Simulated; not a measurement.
# CO on a InP(100) slab cut from the Fm-3m phase: a line through an energy map

One line of a two-coordinate grid on CO on a InP(100) slab cut from the Fm-3m phase (4 atoms of substrate and one adsorbate in a 1 × 1 cell): position of O5 along the second surface vector, from above P4 is varied, at position of O5 along the first surface vector, from above P4 = 0.000.

Computed with an electronic-structure code (DFT PBE+D3(BJ), scalar-relativistic, plane waves, PAW, unless a step's input says otherwise).

3 further runs of the same task are left out: 3 set aside as unsound or not needed.

## Step 1: The starting structure

Symmetry: P4mm, No. 99, tetragonal system. The conventional cell has a = 3.867 Å, b = 3.867 Å, c = 21.751 Å, α = 90.00°, β = 90.00°, γ = 90.00°. In (site symmetry 4mm) is surrounded by 5 P at 2.73 to 2.80 Å. P (site symmetry 4mm) has 5 In at 2.62 to 2.73 Å as nearest neighbours. In (site symmetry 4mm) has 5 P at 2.62 to 2.74 Å as nearest neighbours. P (site symmetry 4mm) has 5 In at 2.74 to 2.80 Å as nearest neighbours. O (site symmetry 4mm) has 1 C at 1.15 Å as nearest neighbours. C (site symmetry 4mm) is surrounded by 1 O at 1.15 Å.

Structure file:

```
In P O C
1.0
     3.86692    0.00000    0.00000
     0.00000    3.86692    0.00000
     0.00000    0.00000   21.75053
In P O C
2 2 1 1
Direct
  0.50000 0.50000 0.18390
  0.00000 0.00000 0.30456
  0.00000 0.00000 0.18390
  0.50000 0.50000 0.31266
  0.50000 0.50000 0.47358
  0.50000 0.50000 0.52645
```

This is the geometry of the first run shown, built on a cell relaxed beforehand with the same method.

## Step 2: The scan

Atoms count from 1 in the order of the input.

CO (O end down) is moved over the surface cell at a fixed height above a rigid substrate; the origin of the map has the adsorbate above P4; the height is held at 3.50 Å.

- position of O5 along the first surface vector, from above P4: 8 values from 0.000 to 0.875, periodic
- position of O5 along the second surface vector, from above P4: 8 values from 0.000 to 0.875, periodic

Nothing else is relaxed. Points are written as (first, second).

The two vectors of the plane (Å): (3.867, 0.000, 0.000); (0.000, 3.867, 0.000).

## Step 3: Grid point (0/8, 0/8) of the map's two axes

The cell repeats along c, and a dipole correction in the vacuum removes the field between the copies.

File input.yaml:

```yaml
crystal:
  lattice:
    - [3.8669154101, 0.0, 0.0]
    - [0.0, 3.8669154101, 0.0]
    - [0.0, 0.0, 21.7505333576]
  atoms:
    - { symbol: In, position: [0.5, 0.5, 0.1839035363] }
    - { symbol: P, position: [0.0, 0.0, 0.1839035363] }
    - { symbol: In, position: [0.0, 0.0, 0.3045632689] }
    - { symbol: P, position: [0.5, 0.5, 0.3126605332] }
    - { symbol: O, position: [0.5, 0.5, 0.4735761275] }
    - { symbol: C, position: [0.5, 0.5, 0.5264483941] }
basis:
  ecutwfc: 420
kpoints:
  mp_grid: { grid: [7, 7, 1] }
hamiltonian:
  xc: pbe
  pseudopotentials: { kind: paw, paw: { folder: soft_1 } }
  dispersion: d3bj
scf:
  occupations: { method: gaussian, width: 0.1 }
output:
  forces: true
  eigenvalues: true
efield:
  axis: 3
  dipole_correction: true
  ramp_width: 0.04
```

The run is started by

```
$ dft run input.yaml --threads 1 --pin off --max-ram 3072MiB --backend cpu --events-out ev --progress --plain --runs-dir out
```

The log of the run (excerpt; [...] marks lines left out):

```text
Warning: RAYON_NUM_THREADS=1 ignored (pool sized by the plan → 1); use --threads N
[...]
Pseudopotentials: kind: paw
Pseudopotential: In, paw, valence charge 13, recommended cutoff 420 eV (normal), <dir>
Pseudopotential: P, paw, valence charge 5, recommended cutoff 420 eV (normal), <dir>
Pseudopotential: O, paw, valence charge 6, recommended cutoff 420 eV (normal), <dir>
Pseudopotential: C, paw, valence charge 4, recommended cutoff 420 eV (normal), <dir>
Functional definition: PBE
[...]
Crystal: 6 atoms, lattice volume = 325.236 Å³
Basis set: ecut = 420 eV, 6433 PW (Γ), exchange–correlation on 54×54×300 points (8 copies of the dense FFT grid, shifted against one another)
Bands: 29, of which v1, the nominal top of the filled ones, is band 23 counted from 1 (22 counted from 0)
Symmetry: 8 space group operations
Space group: P4mm (ITA 99), of the structure as read, at distance tolerance 6.9e-5 Å
k-points: 10 of 49
[...]
SCF iter   1: F=—  HF=-13525.721406 eV  |F-HF|=—  |Δ(HF+E_count)|=         —  Δρ=3.91e-2  dr2=6.04e0  ethr=3.10e-3  p=0.000 e·Å  D=1.66e-7 V/Å  ΔV_dip=-0.00 eV  dr2_dipole=2.09e-3  V_vac-E_F(+/−)=6.29/6.29 eV  ⟨swp⟩=8.7  Hψ=1656  notcnv=0
[...]
SCF iter  12: F=-13524.052371 eV  HF=-13524.052371 eV  |F-HF|=1.24e-8  |Δ(HF+E_count)|=   2.70e-8  Δρ=1.48e-6  dr2=8.44e-9  ethr=2.17e-10  p=-0.048 e·Å  D=-2.67e-2 V/Å  ΔV_dip=0.58 eV  dr2_dipole=8.71e-10  V_vac-E_F(+/−)=5.11/4.52 eV  ⟨swp⟩=14.3  Hψ=1432  notcnv=0
[...]
SCF converged after 12 iterations
Free energy (F): -13524.052371 eV
[...]
E sigma→0 (E₀):  -13524.040361 eV
Entropy (-TS):   -0.024020 eV (-4.003 meV/atom)
Fermi energy:    -0.483560 eV
Dipole field:    D = -0.026749 V/Å  (p = -0.048078 e·Å, saw-weighted, corrected)
Work function:   Φ+ = 5.1058 eV   Φ− = 4.5240 eV
Levels:          The Fermi level and band energies are counted from a zero that moves with the ramp; work functions are not
[...]
--- Forces (eV/Å), atoms counted from 1 ---
  atom   1  In     0.00000000     0.00000000     0.57877524
  atom   2  P     -0.00000000     0.00000000    -0.51849646
  atom   3  In     0.00000000     0.00000000     0.01327168
  atom   4  P     -0.00000000     0.00000000    -0.11127545
  atom   5  O     -0.00000000     0.00000000     1.56388679
  atom   6  C      0.00000000     0.00000000    -1.52616111
[...]
--- Band table (eV; the first three rows and the last of 10) ---
[...]
```

Wall time 21 s (1 thread of Arm Neoverse N1, shared host); peak memory 0.44 GiB.

Read from this run: work function 5.11 eV (top face), 4.52 eV (bottom face); dipole along +c -0.048 e·Å per cell.

## Step 4: Changing settings: xc pbesol, lower_state_search light, ecutwfc left out

input.yaml: that of step 3 with these lines changed.

```diff
@@ -12,4 +12,2 @@
     - { symbol: C, position: [0.5, 0.5, 0.5264483941] }
-basis:
-  ecutwfc: 420
 kpoints:
@@ -17,3 +15,3 @@
 hamiltonian:
-  xc: pbe
+  xc: pbesol
   pseudopotentials: { kind: paw, paw: { folder: soft_1 } }
@@ -22,2 +20,3 @@
   occupations: { method: gaussian, width: 0.1 }
+  lower_state_search: light
 output:
```

The run is started by

```
$ dft run input.yaml --threads 1 --pin off --max-ram 3072MiB --backend cpu --events-out ev --progress --plain --runs-dir out
```

The log of the run (excerpt; [...] marks lines left out):

```text
Warning: <dir> the record states the generating functional pbe (its physics header spells it `PBE`), which answers neither for hamiltonian.xc's functional nor for the pbesol family's — results may be inconsistent (PPs are generated against a specific XC)
[...]
Warning: RAYON_NUM_THREADS=1 ignored (pool sized by the plan → 1); use --threads N
[...]
[... 5 set-up lines as earlier in the session ...]
Functional definition: PBEsol
[...]
Crystal: 6 atoms, lattice volume = 325.236 Å³
Basis set: ecut = 420 eV, 6433 PW (Γ), exchange–correlation on 54×54×300 points (8 copies of the dense FFT grid, shifted against one another)
Bands: 29, of which v1, the nominal top of the filled ones, is band 23 counted from 1 (22 counted from 0)
[...]
SCF iter  12: F=-13336.407970 eV  HF=-13336.407970 eV  |F-HF|=2.91e-9  |Δ(HF+E_count)|=   2.85e-8  Δρ=1.79e-6  dr2=1.06e-8  ethr=2.17e-10  p=-0.049 e·Å  D=-2.75e-2 V/Å  ΔV_dip=0.60 eV  dr2_dipole=1.01e-9  V_vac-E_F(+/−)=5.20/4.60 eV  ⟨swp⟩=15.2  Hψ=1540  notcnv=0
[...]
SCF converged after 12 iterations
Free energy (F): -13336.407970 eV
[...]
E sigma→0 (E₀):  -13336.396397 eV
Entropy (-TS):   -0.023146 eV (-3.858 meV/atom)
Fermi energy:    -0.576677 eV
Dipole field:    D = -0.027536 V/Å  (p = -0.049493 e·Å, saw-weighted, corrected)
Work function:   Φ+ = 5.2031 eV   Φ− = 4.6042 eV
Levels:          The Fermi level and band energies are counted from a zero that moves with the ramp; work functions are not
[...]
--- Forces (eV/Å), atoms counted from 1 ---
  atom   1  In    -0.00000000     0.00000000     0.71725105
  atom   2  P     -0.00000000     0.00000000    -0.38265433
  atom   3  In     0.00000000     0.00000000    -0.12527499
  atom   4  P      0.00000000     0.00000000    -0.22877032
  atom   5  O      0.00000000     0.00000000     1.81979977
  atom   6  C      0.00000000     0.00000000    -1.80031516
[...]
--- Band table (eV; the first three rows and the last of 10) ---
[...]
```

It took 22 s on 1 thread of Arm Neoverse N1, shared host; peak memory 0.43 GiB.

```tsv
run	ending	energy change	gap (eV)	force (eV/Å)	cycles	time
step 3	converged	-	0.00	1.56	12	21 s
variant	converged	not comparable	0.00	1.82	12	22 s
```

A change of functional puts the total energy on another scale; the largest force goes from 1.56 to 1.82 eV/Å. 

## Step 5: The run at (0/8, 1/8) of the map's two axes

input.yaml: that of step 3 with these lines changed.

```diff
@@ -10,4 +10,4 @@
     - { symbol: P, position: [0.5, 0.5, 0.3126605332] }
-    - { symbol: O, position: [0.5, 0.5, 0.4735761275] }
-    - { symbol: C, position: [0.5, 0.5, 0.5264483941] }
+    - { symbol: O, position: [0.5, 0.625, 0.4735761275] }
+    - { symbol: C, position: [0.5, 0.625, 0.5264483941] }
 basis:
```

The run is started by

```
$ dft run input.yaml --threads 1 --pin off --max-ram 3072MiB --backend cpu --events-out ev --progress --plain --runs-dir out
```

The log of the run (excerpt; [...] marks lines left out):

```text
Warning: RAYON_NUM_THREADS=1 ignored (pool sized by the plan → 1); use --threads N
[...]
[... 6 set-up lines as earlier in the session ...]
[...]
Crystal: 6 atoms, lattice volume = 325.236 Å³
Basis set: ecut = 420 eV, 6433 PW (Γ), exchange–correlation on 54×54×300 points (8 copies of the dense FFT grid, shifted against one another)
Bands: 29, of which v1, the nominal top of the filled ones, is band 23 counted from 1 (22 counted from 0)
Symmetry: 2 space group operations
Space group: Pm (ITA 6), of the structure as read, at distance tolerance 6.9e-5 Å
[...]
SCF converged after 12 iterations
Free energy (F): -13524.055797 eV
[...]
E sigma→0 (E₀):  -13524.043774 eV
Entropy (-TS):   -0.024047 eV (-4.008 meV/atom)
Fermi energy:    -0.489970 eV
Dipole field:    D = -0.027221 V/Å  (p = -0.048927 e·Å, saw-weighted, corrected)
Work function:   Φ+ = 5.1175 eV   Φ− = 4.5254 eV
Levels:          The Fermi level and band energies are counted from a zero that moves with the ramp; work functions are not
[...]
--- Forces (eV/Å), atoms counted from 1 ---
  atom   1  In     0.00000000    -0.00031797     0.57797181
  atom   2  P      0.00000000    -0.00222894    -0.51970056
  atom   3  In     0.00000000    -0.00038877     0.01399848
  atom   4  P      0.00000000    -0.01042884    -0.09992388
  atom   5  O      0.00000000     0.01919105     1.55340052
  atom   6  C      0.00000000    -0.00585826    -1.52574298
[...]
--- Band table (eV; the first three rows and the last of 16) ---
[...]
```

Run time: 33 s. Hardware: 1 thread of Arm Neoverse N1, shared host; peak memory 0.47 GiB.

Read from this run: work function 5.12 eV (top face), 4.53 eV (bottom face); dipole along +c -0.049 e·Å per cell.

## Step 6: Point (0/8, 2/8) of the map's two axes

input.yaml: that of step 5 with these lines changed.

```diff
@@ -10,4 +10,4 @@
     - { symbol: P, position: [0.5, 0.5, 0.3126605332] }
-    - { symbol: O, position: [0.5, 0.625, 0.4735761275] }
-    - { symbol: C, position: [0.5, 0.625, 0.5264483941] }
+    - { symbol: O, position: [0.5, 0.75, 0.4735761275] }
+    - { symbol: C, position: [0.5, 0.75, 0.5264483941] }
 basis:
```

The run is started by

```
$ dft run input.yaml --threads 1 --pin off --max-ram 3072MiB --backend cpu --events-out ev --progress --plain --runs-dir out
```

The log of the run (excerpt; [...] marks lines left out):

```text
Warning: RAYON_NUM_THREADS=1 ignored (pool sized by the plan → 1); use --threads N
[...]
[... 6 set-up lines as earlier in the session ...]
[...]
Crystal: 6 atoms, lattice volume = 325.236 Å³
Basis set: ecut = 420 eV, 6433 PW (Γ), exchange–correlation on 54×54×300 points (8 copies of the dense FFT grid, shifted against one another)
Bands: 29, of which v1, the nominal top of the filled ones, is band 23 counted from 1 (22 counted from 0)
[... 2 set-up lines as earlier in the session ...]
[...]
SCF converged after 12 iterations
Free energy (F): -13524.063911 eV
[...]
E sigma→0 (E₀):  -13524.051860 eV
Entropy (-TS):   -0.024102 eV (-4.017 meV/atom)
Fermi energy:    -0.503888 eV
Dipole field:    D = -0.028225 V/Å  (p = -0.050731 e·Å, saw-weighted, corrected)
Work function:   Φ+ = 5.1423 eV   Φ− = 4.5284 eV
Levels:          The Fermi level and band energies are counted from a zero that moves with the ramp; work functions are not
[...]
--- Forces (eV/Å), atoms counted from 1 ---
  atom   1  In     0.00000000    -0.00046439     0.57627834
  atom   2  P      0.00000000    -0.00307129    -0.52247573
  atom   3  In     0.00000000    -0.00043599     0.01597225
  atom   4  P      0.00000000    -0.01441362    -0.07393884
  atom   5  O      0.00000000     0.02631740     1.52965349
  atom   6  C      0.00000000    -0.00794063    -1.52548696
[...]
--- Band table (eV; the first three rows and the last of 16) ---
[...]
```

It took 33 s on 1 thread of Arm Neoverse N1, shared host; peak memory 0.47 GiB.

This gives work function 5.14 eV (top face), 4.53 eV (bottom face); dipole along +c -0.051 e·Å per cell.

## Step 7: Point (0/8, 3/8) of the map's two axes

input.yaml: that of step 6 with these lines changed.

```diff
@@ -10,4 +10,4 @@
     - { symbol: P, position: [0.5, 0.5, 0.3126605332] }
-    - { symbol: O, position: [0.5, 0.75, 0.4735761275] }
-    - { symbol: C, position: [0.5, 0.75, 0.5264483941] }
+    - { symbol: O, position: [0.5, 0.875, 0.4735761275] }
+    - { symbol: C, position: [0.5, 0.875, 0.5264483941] }
 basis:
```

The run is started by

```
$ dft run input.yaml --threads 1 --pin off --max-ram 3072MiB --backend cpu --events-out ev --progress --plain --runs-dir out
```

The log of the run (excerpt; [...] marks lines left out):

```text
Warning: RAYON_NUM_THREADS=1 ignored (pool sized by the plan → 1); use --threads N
[...]
[... 6 set-up lines as earlier in the session ...]
[...]
Crystal: 6 atoms, lattice volume = 325.236 Å³
Basis set: ecut = 420 eV, 6433 PW (Γ), exchange–correlation on 54×54×300 points (8 copies of the dense FFT grid, shifted against one another)
Bands: 29, of which v1, the nominal top of the filled ones, is band 23 counted from 1 (22 counted from 0)
[... 2 set-up lines as earlier in the session ...]
[...]
SCF converged after 12 iterations
Free energy (F): -13524.071795 eV
[...]
E sigma→0 (E₀):  -13524.059723 eV
Entropy (-TS):   -0.024144 eV (-4.024 meV/atom)
Fermi energy:    -0.515781 eV
Dipole field:    D = -0.029052 V/Å  (p = -0.052218 e·Å, saw-weighted, corrected)
Work function:   Φ+ = 5.1629 eV   Φ− = 4.5310 eV
Levels:          The Fermi level and band energies are counted from a zero that moves with the ramp; work functions are not
[...]
--- Forces (eV/Å), atoms counted from 1 ---
  atom   1  In     0.00000000    -0.00033537     0.57492375
  atom   2  P      0.00000000    -0.00211821    -0.52504579
  atom   3  In     0.00000000    -0.00024337     0.01819176
  atom   4  P      0.00000000    -0.00992417    -0.04991617
  atom   5  O      0.00000000     0.01804720     1.50800278
  atom   6  C      0.00000000    -0.00538125    -1.52614935
[...]
--- Band table (eV; the first three rows and the last of 16) ---
[...]
```

Run time: 33 s. Hardware: 1 thread of Arm Neoverse N1, shared host; peak memory 0.47 GiB.

From the log: work function 5.16 eV (top face), 4.53 eV (bottom face); dipole along +c -0.052 e·Å per cell.

## Step 8: The run at (0/8, 4/8) of the map's two axes

input.yaml: that of step 7 with these lines changed.

```diff
@@ -10,4 +10,4 @@
     - { symbol: P, position: [0.5, 0.5, 0.3126605332] }
-    - { symbol: O, position: [0.5, 0.875, 0.4735761275] }
-    - { symbol: C, position: [0.5, 0.875, 0.5264483941] }
+    - { symbol: O, position: [0.5, 1.0, 0.4735761275] }
+    - { symbol: C, position: [0.5, 1.0, 0.5264483941] }
 basis:
```

The run is started by

```
$ dft run input.yaml --threads 1 --pin off --max-ram 3072MiB --backend cpu --events-out ev --progress --plain --runs-dir out
```

The log of the run (excerpt; [...] marks lines left out):

```text
Warning: RAYON_NUM_THREADS=1 ignored (pool sized by the plan → 1); use --threads N
[...]
[... 6 set-up lines as earlier in the session ...]
[...]
Crystal: 6 atoms, lattice volume = 325.236 Å³
Basis set: ecut = 420 eV, 6433 PW (Γ), exchange–correlation on 54×54×300 points (8 copies of the dense FFT grid, shifted against one another)
Bands: 29, of which v1, the nominal top of the filled ones, is band 23 counted from 1 (22 counted from 0)
Symmetry: 4 space group operations
Space group: Pmm2 (ITA 25), of the structure as read, at distance tolerance 6.9e-5 Å
k-points: 16 of 49
[...]
SCF converged after 12 iterations
Free energy (F): -13524.074991 eV
[...]
E sigma→0 (E₀):  -13524.062912 eV
Entropy (-TS):   -0.024157 eV (-4.026 meV/atom)
Fermi energy:    -0.520173 eV
Dipole field:    D = -0.029346 V/Å  (p = -0.052745 e·Å, saw-weighted, corrected)
Work function:   Φ+ = 5.1703 eV   Φ− = 4.5320 eV
Levels:          The Fermi level and band energies are counted from a zero that moves with the ramp; work functions are not
[...]
--- Forces (eV/Å), atoms counted from 1 ---
  atom   1  In     0.00000000     0.00000000     0.57445724
  atom   2  P      0.00000000     0.00000000    -0.52604743
  atom   3  In     0.00000000     0.00000000     0.01919325
  atom   4  P      0.00000000     0.00000000    -0.04052603
  atom   5  O      0.00000000     0.00000000     1.49957957
  atom   6  C      0.00000000     0.00000000    -1.52664860
[...]
--- Band table (eV; the first three rows and the last of 16) ---
[...]
```

Run time: 33 s. Hardware: 1 thread of Arm Neoverse N1, shared host; peak memory 0.47 GiB.

This gives work function 5.17 eV (top face), 4.53 eV (bottom face); dipole along +c -0.053 e·Å per cell.

## Step 9: The line in numbers

| position of O5 along the second surface vector, from above P4 | step | energy (meV) | slope (meV per unit fraction) |
| --- | --- | --- | --- |
| 0.000 | 3 | 22.6 | 0 |
| 0.125 | 5 | 19.2 | −52 |
| 0.250 | 6 | 11.1 | −71 |
| 0.375 | 7 | 3.2 | −49 |
| 0.500 | 8 | 0.0 | 0 |
| 0.625 | – | 3.2 | 49 |
| 0.750 | – | 11.1 | 71 |
| 0.875 | – | 19.2 | 52 |

Energies count from the lowest point of the line. Rows without a step come from runs not printed here or follow by symmetry. Slopes come from the forces (and the stress, where the cell changes), not from differences of energies.

```tsv
run	outcome
step 4, run with xc pbesol, lower_state_search light, ecutwfc left out (against step 3)	converged; the largest force goes from 1.56 to 1.82 eV/Å
```

In words: The lowest point of the line is at 0.500. A fit to energies and slopes at the lowest point and its two neighbours puts the minimum at 0.5000, with a curvature of about 430 meV per (unit fraction)². The highest point computed, at 0.000, lies 22.6 meV above the lowest. This is one cut through a surface in two coordinates; the map's lowest point lies off it. The host is rigid and the atom is kept to this plane, so wells and barriers of the map are not those of diffusion. Spin polarisation is off in the runs that give these values; a magnetic solution could lie lower.
